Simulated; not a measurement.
# Ti₃Al: energy over the lattice constants a and c, part 4 of 4

Aim: map the energy of Ti₃Al (P6_3/mmc, No. 194; 8 atoms in the cell) over two coordinates, and find its wells, ridges and stiffness.

DFT PBEsol, scalar-relativistic, plane waves, PAW. The steps go on from the part before.

### Step 7. The run at (5.858 Å, 4.054 Å)

The COD entry's cell or inner coordinates are ideal or old and differ from later refinements, so a difference from it is no clean test against experiment.

Contents of input.yaml:

```yaml
crystal:
  lattice:
    - [5.8578, 0.0, 0.0]
    - [-2.9289, 5.0730036103, 0.0]
    - [0.0, 0.0, 4.0545]
  atoms:
    - { symbol: Ti, position: [0.8303330959, 0.1696669041, 0.25] }
    - { symbol: Ti, position: [0.6606661917, 0.8303330959, 0.75] }
    - { symbol: Ti, position: [0.8303330959, 0.6606661917, 0.25] }
    - { symbol: Ti, position: [0.1696669041, 0.8303330959, 0.75] }
    - { symbol: Ti, position: [0.3393338083, 0.1696669041, 0.25] }
    - { symbol: Ti, position: [0.1696669041, 0.3393338083, 0.75] }
    - { symbol: Al, position: [0.3333333333, 0.6666666667, 0.25] }
    - { symbol: Al, position: [0.6666666667, 0.3333333333, 0.75] }
basis:
  ecutwfc: 520.0
kpoints:
  mp_grid: { grid: [9, 9, 10] }
hamiltonian:
  xc: pbesol
  pseudopotentials: { kind: paw, paw: { folder: soft_1 } }
scf:
  occupations: { method: gaussian, width: 0.15 }
output:
  forces: true
  stress: true
  eigenvalues: true
```

Launch:

```bash
$ dft run input.yaml --threads 4 --pin off --max-ram 8192MiB --backend cpu --events-out ev --progress --plain --runs-dir out
```

Output (excerpt; [...] marks lines left out):

```text
Warning: <dir> the record states the generating functional pbe (its physics header spells it `PBE`), which answers neither for hamiltonian.xc's functional nor for the pbesol family's — results may be inconsistent (PPs are generated against a specific XC)
[...]
Warning: RAYON_NUM_THREADS=4 ignored (pool sized by the plan → 4); use --threads N
[...]
Pseudopotentials: kind: paw
Pseudopotential: Ti, paw, valence charge 12, recommended cutoff 420 eV (normal), <dir>
Pseudopotential: Al, paw, valence charge 3, recommended cutoff 420 eV (normal), <dir>
Functional definition: PBEsol
[...]
  atom   2  Ti     0.02436626     0.01406787     0.00000000
  atom   3  Ti    -0.00000000     0.02813573     0.00000000
  atom   4  Ti    -0.02436626     0.01406787     0.00000000
  atom   5  Ti    -0.02436626    -0.01406787     0.00000000
  atom   6  Ti    -0.00000000    -0.02813573     0.00000000
  atom   7  Al     0.00000000     0.00000000     0.00000000
  atom   8  Al     0.00000000    -0.00000000     0.00000000
[...]
--- Stress (GPa, compression-positive) ---
        4.406357      -0.000000       0.000000
       -0.000000       4.406357       0.000000
        0.000000       0.000000      25.965469
  P = ⅓ Tr σ = 11.5927 GPa (115.927 kbar)
--- Band table (eV; the first three rows and the last of 72) ---
[...]
```

Wall time 11 s (4 threads of Arm Neoverse V1, shared host); peak memory 0.77 GiB.

Energy on the map's scale: 149 meV/atom.

### Step 8. Grid point (5.573 Å, 4.792 Å)

Edit input.yaml of step 7 so:

```diff
@@ -2,5 +2,5 @@
   lattice:
-    - [5.8578, 0.0, 0.0]
-    - [-2.9289, 5.0730036103, 0.0]
-    - [0.0, 0.0, 4.0545]
+    - [5.5734, 0.0, 0.0]
+    - [-2.7867, 4.8267059855, 0.0]
+    - [0.0, 0.0, 4.7916]
   atoms:
```

Launch:

```bash
$ dft run input.yaml --threads 4 --pin off --max-ram 8192MiB --backend cpu --events-out ev --progress --plain --runs-dir out
```

Output (excerpt; [...] marks lines left out):

```text
[...]
SCF converged after 8 iterations
Free energy (F): -15894.653372 eV
[...]
E sigma→0 (E₀):  -15894.622788 eV
Entropy (-TS):   -0.061168 eV (-7.646 meV/atom)
Fermi energy:    12.488032 eV
[...]
--- Forces (eV/Å), atoms counted from 1 ---
  atom   1  Ti     0.00033392    -0.00019279     0.00000000
  atom   2  Ti     0.00033392     0.00019279    -0.00000000
  atom   3  Ti     0.00000000     0.00038558    -0.00000000
[...]
  atom   5  Ti    -0.00033392    -0.00019279     0.00000000
  atom   6  Ti    -0.00000000    -0.00038558     0.00000000
  atom   7  Al    -0.00000000     0.00000000    -0.00000000
  atom   8  Al     0.00000000    -0.00000000     0.00000000
[...]
--- Stress (GPa, compression-positive) ---
        3.724957       0.000000      -0.000000
       -0.000000       3.724957      -0.000000
       -0.000000      -0.000000      -6.918906
  P = ⅓ Tr σ = 0.1770 GPa (1.770 kbar)
--- Band table (eV; the first three rows and the last of 72) ---
[...]
```

Run time: 10 s. Hardware: 4 threads of Arm Neoverse V1, shared host; peak memory 0.81 GiB.

On the map this point reads 21 meV/atom.

### Step 9. Grid point (5.630 Å, 4.607 Å)

Edit input.yaml of step 8 so:

```diff
@@ -2,5 +2,5 @@
   lattice:
-    - [5.5734, 0.0, 0.0]
-    - [-2.7867, 4.8267059855, 0.0]
-    - [0.0, 0.0, 4.7916]
+    - [5.6303, 0.0, 0.0]
+    - [-2.81515, 4.8759828309, 0.0]
+    - [0.0, 0.0, 4.6073499468]
   atoms:
```

Launch:

```bash
$ dft run input.yaml --threads 4 --pin off --max-ram 8192MiB --backend cpu --events-out ev --progress --plain --runs-dir out
```

Output (excerpt; [...] marks lines left out):

```text
Warning: <dir> the record states the generating functional pbe (its physics header spells it `PBE`), which answers neither for hamiltonian.xc's functional nor for the pbesol family's — results may be inconsistent (PPs are generated against a specific XC)
[...]
Warning: RAYON_NUM_THREADS=4 ignored (pool sized by the plan → 4); use --threads N
[...]
[... 4 set-up lines as earlier in the session ...]
[...]
  atom   2  Ti    -0.00059254    -0.00034210    -0.00000000
  atom   3  Ti    -0.00000000    -0.00068420    -0.00000000
  atom   4  Ti     0.00059254    -0.00034210     0.00000000
  atom   5  Ti     0.00059254     0.00034210     0.00000000
  atom   6  Ti     0.00000000     0.00068420     0.00000000
  atom   7  Al    -0.00000000     0.00000000     0.00000000
  atom   8  Al     0.00000000    -0.00000000    -0.00000000
[...]
--- Stress (GPa, compression-positive) ---
        3.039086      -0.000000       0.000000
       -0.000000       3.039086       0.000000
        0.000000       0.000000       1.433640
  P = ⅓ Tr σ = 2.5039 GPa (25.039 kbar)
--- Band table (eV; the first three rows and the last of 72) ---
[...]
```

Run time: 10 s. Hardware: 4 threads of Arm Neoverse V1, shared host; peak memory 0.8 GiB.

On the map this point reads 3.0 meV/atom.

### Step 10. Grid point (5.858 Å, 4.239 Å)

Edit input.yaml of step 9 so:

```diff
@@ -2,5 +2,5 @@
   lattice:
-    - [5.6303, 0.0, 0.0]
-    - [-2.81515, 4.8759828309, 0.0]
-    - [0.0, 0.0, 4.6073499468]
+    - [5.8578, 0.0, 0.0]
+    - [-2.9289, 5.0730036103, 0.0]
+    - [0.0, 0.0, 4.2388]
   atoms:
```

Launch:

```bash
$ dft run input.yaml --threads 4 --pin off --max-ram 8192MiB --backend cpu --events-out ev --progress --plain --runs-dir out
```

Output (excerpt; [...] marks lines left out):

```text
[...]
SCF converged after 8 iterations
Free energy (F): -15894.308175 eV
[...]
E sigma→0 (E₀):  -15894.277800 eV
Entropy (-TS):   -0.060750 eV (-7.594 meV/atom)
Fermi energy:    12.862496 eV
[...]
--- Forces (eV/Å), atoms counted from 1 ---
  atom   1  Ti     0.01076251    -0.00621374     0.00000000
  atom   2  Ti     0.01076251     0.00621374     0.00000000
  atom   3  Ti    -0.00000000     0.01242748     0.00000000
[...]
  atom   5  Ti    -0.01076251    -0.00621374     0.00000000
  atom   6  Ti     0.00000000    -0.01242748     0.00000000
  atom   7  Al    -0.00000000    -0.00000000     0.00000000
  atom   8  Al    -0.00000000     0.00000000     0.00000000
[...]
--- Stress (GPa, compression-positive) ---
       -0.644205      -0.000000       0.000000
       -0.000000      -0.644205       0.000000
        0.000000       0.000000      14.131259
  P = ⅓ Tr σ = 4.2809 GPa (42.809 kbar)
--- Band table (eV; the first three rows and the last of 72) ---
[...]
```

Wall time 10 s (4 threads of Arm Neoverse V1, shared host); peak memory 0.79 GiB.

Energy on the map's scale: 64 meV/atom.

### Step 11. Grid point (5.801 Å, 4.054 Å)

Edit input.yaml of step 10 so:

```diff
@@ -2,5 +2,5 @@
   lattice:
-    - [5.8578, 0.0, 0.0]
-    - [-2.9289, 5.0730036103, 0.0]
-    - [0.0, 0.0, 4.2388]
+    - [5.8009, 0.0, 0.0]
+    - [-2.90045, 5.0237267648, 0.0]
+    - [0.0, 0.0, 4.0545]
   atoms:
```

Launch:

```bash
$ dft run input.yaml --threads 4 --pin off --max-ram 8192MiB --backend cpu --events-out ev --progress --plain --runs-dir out
```

Output (excerpt; [...] marks lines left out):

```text
Warning: <dir> the record states the generating functional pbe (its physics header spells it `PBE`), which answers neither for hamiltonian.xc's functional nor for the pbesol family's — results may be inconsistent (PPs are generated against a specific XC)
[...]
Warning: RAYON_NUM_THREADS=4 ignored (pool sized by the plan → 4); use --threads N
[...]
[... 4 set-up lines as earlier in the session ...]
[...]
  atom   2  Ti     0.02439565     0.01408483     0.00000000
  atom   3  Ti    -0.00000000     0.02816967     0.00000000
  atom   4  Ti    -0.02439565     0.01408483     0.00000000
  atom   5  Ti    -0.02439565    -0.01408483     0.00000000
  atom   6  Ti     0.00000000    -0.02816967     0.00000000
  atom   7  Al     0.00000000     0.00000000     0.00000000
  atom   8  Al    -0.00000000    -0.00000000     0.00000000
[...]
--- Stress (GPa, compression-positive) ---
        7.449641       0.000000       0.000000
       -0.000000       7.449641       0.000000
        0.000000       0.000000      28.939373
  P = ⅓ Tr σ = 14.6129 GPa (146.129 kbar)
--- Band table (eV; the first three rows and the last of 72) ---
[...]
```

Wall time 9.9 s (4 threads of Arm Neoverse V1, shared host); peak memory 0.76 GiB.

Energy on the map's scale: 160 meV/atom.

### Step 12. Point (5.573 Å, 4.054 Å)

Edit input.yaml of step 11 so:

```diff
@@ -2,4 +2,4 @@
   lattice:
-    - [5.8009, 0.0, 0.0]
-    - [-2.90045, 5.0237267648, 0.0]
+    - [5.5734, 0.0, 0.0]
+    - [-2.7867, 4.8267059855, 0.0]
     - [0.0, 0.0, 4.0545]
```

Launch:

```bash
$ dft run input.yaml --threads 4 --pin off --max-ram 8192MiB --backend cpu --events-out ev --progress --plain --runs-dir out
```

Output (excerpt; [...] marks lines left out):

```text
[...]
SCF converged after 8 iterations
Free energy (F): -15892.719811 eV
[...]
E sigma→0 (E₀):  -15892.694250 eV
Entropy (-TS):   -0.051124 eV (-6.390 meV/atom)
Fermi energy:    15.173546 eV
[...]
--- Forces (eV/Å), atoms counted from 1 ---
  atom   1  Ti     0.02119285    -0.01223570     0.00000000
  atom   2  Ti     0.02119285     0.01223570     0.00000000
  atom   3  Ti    -0.00000000     0.02447140     0.00000000
[...]
  atom   5  Ti    -0.02119285    -0.01223570     0.00000000
  atom   6  Ti     0.00000000    -0.02447140     0.00000000
  atom   7  Al     0.00000000     0.00000000     0.00000000
  atom   8  Al    -0.00000000    -0.00000000     0.00000000
[...]
--- Stress (GPa, compression-positive) ---
       22.466285       0.000000       0.000000
        0.000000      22.466285       0.000000
        0.000000       0.000000      42.792522
  P = ⅓ Tr σ = 29.2417 GPa (292.417 kbar)
--- Band table (eV; the first three rows and the last of 72) ---
[...]
```

It took 11 s on 4 threads of Arm Neoverse V1, shared host; peak memory 0.72 GiB.

That is 263 meV/atom from the zero.

### Step 13. Grid point (5.573 Å, 4.607 Å)

Edit input.yaml of step 12 so:

```diff
@@ -4,3 +4,3 @@
     - [-2.7867, 4.8267059855, 0.0]
-    - [0.0, 0.0, 4.0545]
+    - [0.0, 0.0, 4.6073499468]
   atoms:
```

Launch:

```bash
$ dft run input.yaml --threads 4 --pin off --max-ram 8192MiB --backend cpu --events-out ev --progress --plain --runs-dir out
```

Output (excerpt; [...] marks lines left out):

```text
[...]
SCF converged after 8 iterations
Free energy (F): -15894.721540 eV
[...]
E sigma→0 (E₀):  -15894.694578 eV
Entropy (-TS):   -0.053924 eV (-6.740 meV/atom)
Fermi energy:    13.052529 eV
[...]
--- Forces (eV/Å), atoms counted from 1 ---
  atom   1  Ti    -0.00509417     0.00294112     0.00000000
  atom   2  Ti    -0.00509417    -0.00294112     0.00000000
  atom   3  Ti    -0.00000000    -0.00588225     0.00000000
[...]
  atom   5  Ti     0.00509417     0.00294112     0.00000000
  atom   6  Ti     0.00000000     0.00588225     0.00000000
  atom   7  Al     0.00000000     0.00000000     0.00000000
  atom   8  Al     0.00000000     0.00000000     0.00000000
[...]
--- Stress (GPa, compression-positive) ---
        6.387038      -0.000000       0.000000
        0.000000       6.387038       0.000000
        0.000000       0.000000       2.903920
  P = ⅓ Tr σ = 5.2260 GPa (52.260 kbar)
--- Band table (eV; the first three rows and the last of 72) ---
[...]
```

It took 11 s on 4 threads of Arm Neoverse V1, shared host; peak memory 0.79 GiB.

That is 12 meV/atom from the zero.

### Step 14. The map

49 points were computed. Energies in meV/atom, from the relaxed crystal:

| lattice constant c (Å) ↓, lattice constant a (and b) (Å) → | 5.517 | 5.573 | 5.630 | 5.687 | 5.744 | 5.801 | 5.858 |
| --- | --- | --- | --- | --- | --- | --- | --- |
| 5.160 | 134 | 130 | 133 | 142 | 156 | 176 | 200 |
| 4.976 | 70 | 63 | 62 | 68 | 79 | 96 | 118 |
| 4.792 | 32 | 21 | 16 | 18 | 26 | 39 | 57 |
| 4.607 | 28 | 12 | 3 | 0 | 3 | 11 | 24 |
| 4.423 | 69 | 46 | 30 | 21 | 17 | 18 | 25 |
| 4.239 | 159 | 127 | 103 | 84 | 72 | 65 | 64 |
| 4.054 | 305 | 263 | 227 | 198 | 176 | 160 | 149 |

On the same grid, pressure (GPa):

| lattice constant c (Å) ↓, lattice constant a (and b) (Å) → | 5.517 | 5.573 | 5.630 | 5.687 | 5.744 | 5.801 | 5.858 |
| --- | --- | --- | --- | --- | --- | --- | --- |
| 5.160 | −4.3 | −6.5 | −8.5 | −10.3 | −11.9 | −13.4 | −14.7 |
| 4.976 | −1.3 | −3.7 | −5.9 | −7.8 | −9.6 | −11.3 | −12.8 |
| 4.792 | 2.8 | 0.2 | −2.2 | −4.5 | −6.5 | −8.3 | −10.0 |
| 4.607 | 8.2 | 5.2 | 2.5 | 0.0 | −2.3 | −4.4 | −6.3 |
| 4.423 | 15.0 | 11.7 | 8.6 | 5.7 | 3.1 | 0.6 | −1.6 |
| 4.239 | 23.4 | 19.5 | 16.0 | 12.7 | 9.7 | 6.9 | 4.3 |
| 4.054 | 33.6 | 29.2 | 25.2 | 21.4 | 17.9 | 14.6 | 11.6 |

### Step 15. Results

This closing draws on all 4 parts. Changes of volume or cell count from the first structure of part 1.

| quantity | value |
| --- | --- |
| relaxed cell | a = 5.687 Å, b = 5.687 Å, c = 4.607 Å, α = 90.00°, β = 90.00°, γ = 120.00° |
| space group (0.01 Å) | P6_3/mmc (No. 194) |
| volume | 16.13 Å³/atom |
| lowest point | (5.687 Å, 4.607 Å), 0 meV/atom |
| highest computed point | (5.517 Å, 4.054 Å), 305 meV/atom above the lowest |
| pressure (GPa) | −14.7 at (5.858 Å, 5.160 Å) to 33.6 at (5.517 Å, 4.054 Å); 0.0 at the lowest point |
| time for all points | 9.2 min on 4 threads, shared host |

What this shows: Relaxation lowered the volume by 3.8 %. That is more than thermal expansion of the reported cell explains. The lowest computed point is at (5.687 Å, 4.607 Å), which is the relaxed crystal itself. No other kind of well shows on this grid. The highest computed point, (5.517 Å, 4.054 Å), lies 305 meV/atom above the lowest. Round the minimum the valley is somewhat tilted: raising lattice constant a (and b) shifts the best value of lattice constant c downwards (coupling k₁₂/√(k₁₁k₂₂) about 0.4).
